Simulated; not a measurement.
**[Ni(dmso-O)(H2O)5]2+ (C2H16NiO6S (+2)) (triplet): one molecule under many settings**

How do the results and run time of [Ni(dmso-O)(H2O)5]2+ (C2H16NiO6S (+2)) (triplet) respond when the settings are drawn wide?

The runs use an electronic-structure code, Gaussian basis; the settings change from run to run.

### Step 1. The molecule

The geometry comes from an earlier relaxation with PBE-D4/def2-SVP; it is a stationary point, not always the lowest conformer.

26 atoms, charge 2, spin multiplicity 3.

Atoms are counted from 1 here; the program's logs count them from 0.

Bond lengths: Ni1–O2 2.009 Å, Ni1–O12 2.090 Å, Ni1–O15 2.092 Å, Ni1–O18 2.076 Å, Ni1–O21 2.090 Å, Ni1–O24 2.080 Å, O2–S3 1.591 Å, S3–C4 1.808 Å, S3–C5 1.811 Å, C4–H6 1.109 Å, C4–H7 1.107 Å, C4–H8 1.106 Å, C5–H9 1.108 Å, C5–H10 1.106 Å, C5–H11 1.109 Å, O12–H13 0.979 Å, O12–H14 0.978 Å, O15–H16 0.981 Å and more. Angles: O2–Ni1–O12 170.9°, O2–Ni1–O15 91.2°, O2–Ni1–O18 87.4°, O2–Ni1–O21 79.4°, O2–Ni1–O24 101.1°, O12–Ni1–O15 96.1°, O12–Ni1–O18 85.6°, O12–Ni1–O21 96.1°, O12–Ni1–O24 83.9°, O15–Ni1–O18 176.7°, O15–Ni1–O21 82.5°, O15–Ni1–O24 94.0°, O18–Ni1–O21 100.2°, O18–Ni1–O24 83.3°, O21–Ni1–O24 176.6°, Ni1–O2–S3 121.6°, O2–S3–C4 103.3°, O2–S3–C5 104.8° and more.

Coordinates:

```xyz
26
C2H16NiO6S
Ni   -0.27405    0.09804   -1.20739
O    -0.39673    0.23084    0.79307
S     0.47677   -0.69799    1.74436
C    -0.55332   -0.86575    3.22090
C     1.78957    0.38194    2.36823
H     0.03516   -1.40582    3.98986
H    -0.85081    0.14002    3.57590
H    -1.43643   -1.46863    2.93746
H     1.34282    1.29083    2.81654
H     2.42472    0.62430    1.49615
H     2.38137   -0.18237    3.11719
O    -0.44302    0.10599   -3.29057
H    -0.25412   -0.74445   -3.73700
H    -0.20301    0.80471   -3.93092
O     1.78360    0.47299   -1.15002
H     1.91176    1.44546   -1.16517
H     2.42227    0.11735   -1.80156
O    -2.29478   -0.37805   -1.20560
H    -2.86588   -0.14642   -1.96630
H    -2.81174   -0.18154   -0.39823
O    -0.38299    2.17130   -0.96689
H    -0.54533    2.26487   -0.00173
H    -0.96876    2.81756   -1.41103
O    -0.04182   -1.95398   -1.45748
H    -0.88999   -2.42766   -1.32810
H     0.64473   -2.51352   -1.04164
```

### Step 2. wB97/def2-mTZVPP

This run has atoms shaken by 0.08 Å, finite nuclei.

Input file in.yaml:

```yaml
crystal:
  periodic: [false, false, false]
  atoms:
    - {symbol: Ni, position_ang: [-0.213520, 0.276997, -1.212394]}
    - {symbol: O, position_ang: [-0.485433, 0.229987, 0.746480]}
    - {symbol: S, position_ang: [0.283919, -0.682344, 1.771370]}
    - {symbol: C, position_ang: [-0.551489, -0.788098, 3.239414]}
    - {symbol: C, position_ang: [1.703070, 0.392966, 2.312140]}
    - {symbol: H, position_ang: [-0.019530, -1.351995, 3.896798]}
    - {symbol: H, position_ang: [-0.885086, 0.093345, 3.433404]}
    - {symbol: H, position_ang: [-1.339304, -1.491189, 2.989145]}
    - {symbol: H, position_ang: [1.450158, 1.405569, 2.711035]}
    - {symbol: H, position_ang: [2.338227, 0.620286, 1.525399]}
    - {symbol: H, position_ang: [2.412945, -0.123257, 3.272397]}
    - {symbol: O, position_ang: [-0.455155, 0.043390, -3.332849]}
    - {symbol: H, position_ang: [-0.206355, -0.792695, -3.622706]}
    - {symbol: H, position_ang: [-0.266219, 0.856338, -3.781011]}
    - {symbol: O, position_ang: [1.694528, 0.374347, -1.156179]}
    - {symbol: H, position_ang: [1.908018, 1.491407, -1.139569]}
    - {symbol: H, position_ang: [2.475373, 0.005839, -1.838750]}
    - {symbol: O, position_ang: [-2.332297, -0.407935, -1.213962]}
    - {symbol: H, position_ang: [-2.906261, -0.341440, -1.976657]}
    - {symbol: H, position_ang: [-2.875203, -0.078068, -0.426973]}
    - {symbol: O, position_ang: [-0.399113, 2.181189, -1.029484]}
    - {symbol: H, position_ang: [-0.598933, 2.253206, -0.080823]}
    - {symbol: H, position_ang: [-1.051899, 2.959477, -1.491079]}
    - {symbol: O, position_ang: [0.024875, -1.817651, -1.616329]}
    - {symbol: H, position_ang: [-0.847054, -2.558452, -1.335495]}
    - {symbol: H, position_ang: [0.414527, -2.509454, -1.068133]}
basis:
  gaussian: {orbitals: def2-mTZVPP, nuclear_model: gaussian}
total_charge: 2
magnetization: {spin_polarized: true, initial_magnetization: 2}
hamiltonian: {xc: {name: wB97}}
```

The run is started by

```
$ dft run in.yaml --threads 4 --pin off --events-out ev --progress --plain --max-ram 9574MiB
```

The log of the run:

```text
Functional definition: wB97
  name "wB97"
  cite "Chai & Head-Gordon, J. Chem. Phys. 128, 084106 (2008) doi:10.1063/1.2834918"
  cite "Becke, J. Chem. Phys. 107, 8554 (1997) doi:10.1063/1.475007"
  parameter omega = 0.4/bohr
  parameter cx1 = 1.13116
  parameter cx2 = -2.74915
  parameter cx3 = 12.0900
  parameter cx4 = -5.71642
  parameter css1 = -2.55352
  parameter css2 = 11.8926
  parameter css3 = -26.9452
  parameter css4 = 17.0927
  parameter cos1 = 3.99051
  parameter cos2 = -17.0066
  parameter cos3 = 1.07292
  parameter cos4 = 8.88211
  # The coefficients of nought are those of the uniform gas.
  exchange = spin_sum(e_x_unif_sr(omega)*poly(b97_u_x, 1, cx1, cx2, cx3, cx4)) + exact_x_lr(omega)
  correlation = spin_sum(e_c_pw_same_spin*poly(b97_u_same, 1, css1, css2, css3, css4))
      + integral(e_c_pw_opposite_spin*poly(b97_u_opposite, 1, cos1, cos2, cos3, cos4))
2814 factors; their error is unknown
1039 factors; integrals over basis functions are off by at most 2.6e-5 eV
mean field evaluation 1: about -66385.0577 eV, gradient 1.8e2 eV
mean field evaluation 2: about -64877.7968 eV, gradient 5.3e2 eV
mean field evaluation 4: about -66258.2958 eV, gradient 2.8e2 eV
mean field evaluation 8: about -66485.9707 eV, gradient 1.2e1 eV
mean field evaluation 16: about -66486.2987 eV, gradient 1.7e-1 eV
mean field evaluation 32: about -66486.2998 eV, gradient 5.7e-4 eV
mean field -66486.29978929 eV, -2443.3264512237 hartree, gradient 1.6e-5 eV, S^2 2.003108; 6 other end points of the search recorded, 0 dependent functions left out
reference -66486.29977788 eV, -2443.3264508045 hartree; 60, 58 occupied and 262, 264 virtual orbitals, 2814 factors
Total energy: -66486.29977788 eV, -2443.3264508045 hartree
```

It took 2.8 min on 4 threads of Arm Neoverse V1, shared host; peak memory 3.5 GiB.

⟨S²⟩ 2.003.

### Step 3. PBE/STO-3G

Options: charge +1, multiplicity 2, a grid of angular degree 23, the search for lower states set to off.

Input file in.yaml:

```yaml
crystal:
  periodic: [false, false, false]
  atoms:
    - {symbol: Ni, position_ang: [-0.274051, 0.098040, -1.207390]}
    - {symbol: O, position_ang: [-0.396734, 0.230836, 0.793068]}
    - {symbol: S, position_ang: [0.476770, -0.697992, 1.744358]}
    - {symbol: C, position_ang: [-0.553323, -0.865748, 3.220899]}
    - {symbol: C, position_ang: [1.789573, 0.381938, 2.368229]}
    - {symbol: H, position_ang: [0.035164, -1.405824, 3.989865]}
    - {symbol: H, position_ang: [-0.850814, 0.140018, 3.575899]}
    - {symbol: H, position_ang: [-1.436429, -1.468629, 2.937456]}
    - {symbol: H, position_ang: [1.342825, 1.290830, 2.816536]}
    - {symbol: H, position_ang: [2.424723, 0.624301, 1.496149]}
    - {symbol: H, position_ang: [2.381369, -0.182372, 3.117187]}
    - {symbol: O, position_ang: [-0.443017, 0.105992, -3.290571]}
    - {symbol: H, position_ang: [-0.254119, -0.744445, -3.736998]}
    - {symbol: H, position_ang: [-0.203013, 0.804711, -3.930921]}
    - {symbol: O, position_ang: [1.783602, 0.472990, -1.150015]}
    - {symbol: H, position_ang: [1.911762, 1.445456, -1.165168]}
    - {symbol: H, position_ang: [2.422271, 0.117354, -1.801557]}
    - {symbol: O, position_ang: [-2.294777, -0.378052, -1.205603]}
    - {symbol: H, position_ang: [-2.865884, -0.146423, -1.966302]}
    - {symbol: H, position_ang: [-2.811736, -0.181539, -0.398230]}
    - {symbol: O, position_ang: [-0.382986, 2.171302, -0.966894]}
    - {symbol: H, position_ang: [-0.545330, 2.264872, -0.001735]}
    - {symbol: H, position_ang: [-0.968765, 2.817561, -1.411028]}
    - {symbol: O, position_ang: [-0.041820, -1.953981, -1.457480]}
    - {symbol: H, position_ang: [-0.889995, -2.427662, -1.328101]}
    - {symbol: H, position_ang: [0.644734, -2.513523, -1.041645]}
basis:
  gaussian: {orbitals: STO-3G, final_grid: {core_spheres: 8, valence_spheres: 7, degree: 23}}
total_charge: 1
magnetization: {spin_polarized: true, initial_magnetization: 1}
hamiltonian: {xc: {name: PBE}}
scf: {lower_state_search: off}
output: {forces: true}
```

Launched as before.

The log of the run:

```text
Functional definition: PBE
  name "PBE"
  cite "Perdew, Burke & Ernzerhof, Phys. Rev. Lett. 77, 3865 (1996) doi:10.1103/PhysRevLett.77.3865"
  parent pbe
  parameter kappa = 0.804
  parameter beta = 0.06672455060314922
  exchange = pbe_x(kappa = kappa, mu = beta*pi^2/3)
  correlation = pbe_c(beta = beta)
these checks for a lower state are left out or cut short: stability, starts, cluster_reference, orbital_swaps, neighbouring_geometries, increment
1070 factors; integrals over basis functions are off by at most 4.0e-4 eV
mean field evaluation 1: about -65130.9523 eV, gradient 1.5e2 eV
mean field evaluation 2: about -64925.1616 eV, gradient 1.4e2 eV
mean field evaluation 4: about -65464.2754 eV, gradient 1.0e2 eV
mean field evaluation 8: about -65464.0284 eV, gradient 1.0e2 eV
mean field evaluation 16: about -65674.8349 eV, gradient 2.0e0 eV
mean field evaluation 32: about -65675.5589 eV, gradient 1.4e-3 eV
mean field -65675.55887098 eV, -2413.5322720160 hartree, gradient 2.3e-6 eV, S^2 2.750584; 0 other end points of the search recorded, 0 dependent functions left out
the calculation of the forces begins
reference -65675.55889958 eV, -2413.5322730668 hartree; 60, 59 occupied and 23, 24 virtual orbitals, 1070 factors
Total energy: -65675.55889958 eV, -2413.5322730668 hartree
Atom 0 at    -0.274051     0.098040    -1.207390 Å, force    -0.283425    -0.036915     1.521478 eV/Å
Atom 1 at    -0.396734     0.230836     0.793068 Å, force    -5.553117     6.389857    -8.409468 eV/Å
Atom 2 at     0.476770    -0.697992     1.744358 Å, force     5.223905    -7.641664     3.815316 eV/Å
Atom 3 at    -0.553323    -0.865748     3.220899 Å, force    -0.146982    -0.215049     1.668511 eV/Å
Atom 4 at     1.789573     0.381938     2.368229 Å, force     0.775996     0.635008     0.882082 eV/Å
Atom 5 at     0.035164    -1.405824     3.989865 Å, force    -0.332695     0.096440     0.352814 eV/Å
Atom 6 at    -0.850814     0.140018     3.575899 Å, force    -0.143457    -0.160008     0.186940 eV/Å
Atom 7 at    -1.436429    -1.468629     2.937456 Å, force     0.026538     0.108859     0.116185 eV/Å
Atom 8 at     1.342825     1.290830     2.816536 Å, force     0.325292     0.108592     0.049861 eV/Å
Atom 9 at     2.424723     0.624301     1.496149 Å, force     0.041505     0.144237     0.116239 eV/Å
Atom 10 at     2.381369    -0.182372     3.117187 Å, force     0.163665     0.307264     0.106578 eV/Å
Atom 11 at    -0.443017     0.105992    -3.290571 Å, force    -2.011991     0.185157     3.588427 eV/Å
Atom 12 at    -0.254119    -0.744445    -3.736998 Å, force     0.740870    -2.875218    -1.321442 eV/Å
Atom 13 at    -0.203013     0.804711    -3.930921 Å, force     0.997838     2.999635    -2.748286 eV/Å
Atom 14 at     1.783602     0.472990    -1.150015 Å, force    -1.849978    -1.500620     2.747743 eV/Å
Atom 15 at     1.911762     1.445456    -1.165168 Å, force     0.740485     3.159445    -0.166606 eV/Å
Atom 16 at     2.422271     0.117354    -1.801557 Å, force     1.845602    -1.105810    -2.234713 eV/Å
Atom 17 at    -2.294777    -0.378052    -1.205603 Å, force     2.937085    -1.889396    -0.265161 eV/Å
Atom 18 at    -2.865884    -0.146423    -1.966302 Å, force    -1.948910     0.786311    -2.335992 eV/Å
Atom 19 at    -2.811736    -0.181539    -0.398230 Å, force    -1.522783     0.769884     2.371202 eV/Å
Atom 20 at    -0.382986     2.171302    -0.966894 Å, force     3.151476    -1.813928    -1.635093 eV/Å
Atom 21 at    -0.545330     2.264872    -0.001735 Å, force    -0.680413    -0.037253     3.210720 eV/Å
Atom 22 at    -0.968765     2.817561    -1.411028 Å, force    -2.252330     2.415402    -1.702477 eV/Å
Atom 23 at    -0.041820    -1.953981    -1.457480 Å, force     0.109087     3.614844    -2.333385 eV/Å
Atom 24 at    -0.889995    -2.427662    -1.328101 Å, force    -3.238973    -2.116631     0.519175 eV/Å
Atom 25 at     0.644734    -2.513523    -1.041645 Å, force     2.885711    -2.328443     1.899353 eV/Å
Dipole moment:    -0.166797     0.131121    -0.621269 e Å
Checks for a lower state left out: stability, starts, cluster_reference, orbital_swaps, neighbouring_geometries, increment
```

Wall time 6 s (4 threads of Arm Neoverse V1, shared host).

Largest force 11.933 eV/Å, ⟨S²⟩ 2.751. The spin excess of 2.00 shows a contaminated determinant.

### Step 4. LC-wPBE/def2-TZVP

Options: charge +3, multiplicity 2, restricted open-shell orbitals, atoms shaken by 0.15 Å.

Input file in.yaml:

```yaml
crystal:
  periodic: [false, false, false]
  atoms:
    - {symbol: Ni, position_ang: [-0.417309, 0.153863, -1.294184]}
    - {symbol: O, position_ang: [-0.497038, 0.278551, 1.250715]}
    - {symbol: S, position_ang: [0.400363, -0.804033, 1.718614]}
    - {symbol: C, position_ang: [-0.389366, -0.967588, 3.083629]}
    - {symbol: C, position_ang: [1.735569, 0.458086, 2.206356]}
    - {symbol: H, position_ang: [0.009364, -1.489906, 3.886547]}
    - {symbol: H, position_ang: [-0.642475, 0.244630, 3.462976]}
    - {symbol: H, position_ang: [-1.331647, -1.445590, 2.841029]}
    - {symbol: H, position_ang: [1.613203, 1.686339, 2.777695]}
    - {symbol: H, position_ang: [2.455108, 0.815915, 1.484853]}
    - {symbol: H, position_ang: [2.421954, -0.049300, 3.206790]}
    - {symbol: O, position_ang: [-0.355891, -0.151403, -3.277108]}
    - {symbol: H, position_ang: [-0.031410, -0.776317, -3.831051]}
    - {symbol: H, position_ang: [-0.287097, 0.725972, -3.981656]}
    - {symbol: O, position_ang: [2.004311, 0.467985, -1.464501]}
    - {symbol: H, position_ang: [1.973779, 1.578373, -1.026592]}
    - {symbol: H, position_ang: [2.413514, 0.089062, -1.785295]}
    - {symbol: O, position_ang: [-2.320045, -0.287721, -1.118605]}
    - {symbol: H, position_ang: [-3.008432, -0.229441, -1.957581]}
    - {symbol: H, position_ang: [-2.762967, -0.025310, -0.391709]}
    - {symbol: O, position_ang: [-0.128046, 2.163660, -1.191721]}
    - {symbol: H, position_ang: [-0.347839, 2.238665, -0.049437]}
    - {symbol: H, position_ang: [-0.984969, 3.076785, -1.373330]}
    - {symbol: O, position_ang: [0.033129, -1.790802, -1.561220]}
    - {symbol: H, position_ang: [-0.783991, -2.357937, -1.564685]}
    - {symbol: H, position_ang: [0.622107, -2.598441, -1.007151]}
basis:
  gaussian: {orbitals: def2-TZVP}
total_charge: 3
magnetization: {spin_polarized: false, initial_magnetization: 1}
hamiltonian: {xc: {name: LC-wPBE}}
```

Same command.

The log of the run:

```text
Functional definition: LC-wPBE
  name "LC-wPBE"
  cite "Vydrov & Scuseria, J. Chem. Phys. 125, 234109 (2006) doi:10.1063/1.2409292"
  cite "Heyd & Scuseria, J. Chem. Phys. 120, 7274 (2004) doi:10.1063/1.1668634"
  cite "Ernzerhof & Perdew, J. Chem. Phys. 109, 3313 (1998) doi:10.1063/1.476928"
  cite "Perdew, Burke & Ernzerhof, Phys. Rev. Lett. 77, 3865 (1996) doi:10.1103/PhysRevLett.77.3865"
  parent pbe
  parameter omega = 0.4/bohr
  exchange = pbe_x_sr(omega) + exact_x_lr(omega)
  correlation = pbe_c
2678 factors; their error is unknown
862 factors; integrals over basis functions are off by at most 1.9e-5 eV
mean field evaluation 1: about -66314.3412 eV, gradient 2.8e2 eV
mean field evaluation 2: about -63506.6447 eV, gradient 9.1e2 eV
mean field evaluation 4: about -65484.1048 eV, gradient 4.7e2 eV
mean field evaluation 8: about -66427.7663 eV, gradient 9.0e1 eV
mean field evaluation 16: about -66439.3502 eV, gradient 1.5e0 eV
mean field evaluation 32: about -66439.7146 eV, gradient 3.9e-6 eV
mean field evaluation 64: about -66310.7406 eV, gradient 2.5e2 eV
mean field evaluation 96: about -66393.7918 eV, gradient 8.1e1 eV
mean field -66439.71455878 eV, -2441.6144755790 hartree, gradient 4.8e-6 eV, S^2 0.750000; 7 other end points of the search recorded, 0 dependent functions left out
reference -66439.71455879 eV, -2441.6144755794 hartree; 59, 58 occupied and 367, 368 virtual orbitals, 2678 factors
Total energy: -66439.71455879 eV, -2441.6144755794 hartree
```

Run time: 2.8 min. Hardware: 4 threads of Arm Neoverse V1, shared host; peak memory 4.1 GiB.

### Step 5. All runs side by side

```csv
level,charge,multiplicity,geometry,functions,energy (eV),time
wB97/def2-mTZVPP,2,3,shaken,322,-66486.300,2.8 min
PBE/STO-3G,1,2,relaxed,83,-65675.559,6 s
LC-wPBE/def2-TZVP,3,2,shaken,426,-66439.715,2.8 min
```

### Step 6. Summary of results

```
quantity                      value
    runs                          3
quickest            PBE/STO-3G, 6 s
 slowest  wB97/def2-mTZVPP, 2.8 min
```

**Reading.** The runs differ in state or geometry as well as level, so their energies can't be set against each other. wB97/def2-mTZVPP took 28 times as long as PBE/STO-3G. The jobs differ in tasks and options as well as level.
